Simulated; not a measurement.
TiNbB2: band structure with PBEsol

TiNbB2:

```
CELL_PARAMETERS angstrom
3.10046 0.00000 0.00000
0.00000 1.64839 4.33210
0.00000 -1.64839 4.33210
ATOMIC_POSITIONS crystal
Nb 0.50000 0.85360 0.85360
Ti 0.00000 0.14451 0.14451
B 0.00000 0.44347 0.44347
B 0.50000 0.55841 0.55841
```

The cell comes from a database or a generator and needn't be the stable form of this composition.

```yaml
Program: an electronic-structure code
Task: band structure
Functional: PBEsol
Potentials_or_basis: built-in PAW
Cutoff: "420 eV (not typed: the program's choice for these potentials)"
k_mesh: 9 × 9 × 9
Occupations: fermi-dirac, width 0.05 eV
Spin: spin-orbit coupling, no magnetisation
Path: "[[\"G\", \"X\", \"S\", \"R\", \"A\", \"Z\", \"G\", \"Y\", \"X1\", \"A1\", \"T\", \"Y\"], [\"Z\", \"T\"]]"
Points_for_each_segment_of_the_path: 14
```

```json
{
 "Pressure": "-5.9 GPa",
 "Largest force": "0.155 eV/Å",
 "Band gap on the k mesh": "none (metal or under the smearing width)"
}
```

Forces in eV/Å, atoms in the order of the input:
```
Nb   0.000  0.000  0.155
Ti   0.000  0.000 -0.082
B    0.000  0.000 -0.043
B    0.000  0.000 -0.030
```

Stress tensor (GPa, compression positive):
```
-5.28  0.00  0.00
 0.00 -6.51  0.00
 0.00  0.00 -6.05
```

Levels at the corners of the path, in eV from the Fermi level:
```tsv
point	band 28	band 29	band 30	band 31	band 32	band 33	band 34	band 35	band 36	band 37
Γ	-1.95	0.02	0.02	0.97	0.97	1.53	1.53	2.02	2.02	2.75
X	-1.31	-0.11	-0.10	0.45	0.48	0.96	0.97	1.69	1.69	2.69
S	-1.59	-0.02	-0.02	0.08	0.08	1.47	1.47	2.18	2.18	2.70
R	-2.28	-0.63	-0.63	-0.36	-0.36	3.06	3.06	3.62	3.62	3.66
A	-2.06	-0.65	-0.63	-0.28	-0.28	2.82	2.83	3.16	3.16	3.53
Z	-2.23	-1.37	-1.37	-0.76	-0.76	3.21	3.21	3.47	3.47	3.50
Γ	-1.95	0.02	0.02	0.97	0.97	1.53	1.53	2.02	2.02	2.75
Y	-2.23	-0.49	-0.49	1.59	1.59	2.06	2.06	2.51	2.51	2.87
X1	-1.31	-0.11	-0.10	0.45	0.48	0.96	0.97	1.69	1.69	2.69
A1	-2.06	-0.65	-0.63	-0.28	-0.28	2.82	2.83	3.16	3.16	3.53
T	-0.98	-0.63	-0.63	-0.15	-0.15	0.88	0.88	1.15	1.15	1.85
Y	-2.23	-0.49	-0.49	1.59	1.59	2.06	2.06	2.51	2.51	2.87
Z	-2.23	-1.37	-1.37	-0.76	-0.76	3.21	3.21	3.47	3.47	3.50
T	-0.98	-0.63	-0.63	-0.15	-0.15	0.88	0.88	1.15	1.15	1.85
```

Run time: 59 s on 2 threads of Arm Neoverse V2, on a shared host, peak memory 0.76 GiB.

Caveat: the PAW data sets come from PBE, with cores solved anew for the run's functional, which leaves a small shift of forces and pressure.
